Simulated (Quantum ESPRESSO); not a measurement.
Crystal: ZrB.

```
Zr B
1.0
     0.00000    2.32500    2.32500
     2.32500    0.00000    2.32500
     2.32500    2.32500    0.00000
Zr B
1 1
Direct
  0.00000 0.00000 0.00000
  0.50000 0.50000 0.50000
```

Base run:

- Program: Quantum ESPRESSO 7.5
- Functional: r2SCAN
- Potentials or basis: SG15 PBE 1.2
- Cutoff: 952 eV
- Density cutoff: 3810 eV
- k mesh: 8 × 8 × 8
- Occupations: fermi-dirac, width 0.05 eV
- Spin: no spin polarisation

Its results: band gap on the k mesh none (metal or under the smearing width); pressure 36.1 GPa.

The run is repeated on the same cell with these changes: functional from r2SCAN to PBE. What comes out?

Band gap on the k mesh none (metal or under the smearing width); pressure 34.5 GPa.

Caveats: the pressure on the cell as given is tens of GPa; the potentials were made for another functional, which shifts forces and pressure (some runs).

Not every run made on this cell is shown here.

Wall-clock times with 2 atoms in the input: PBE single point, 30 s on 2 threads; r2SCAN band structure, 3.3 min on 2 MPI ranks. They ran on Arm Neoverse V1. The times give a sense of scale, and aren't a controlled comparison. The hosts were shared with other jobs, which can slow a run.
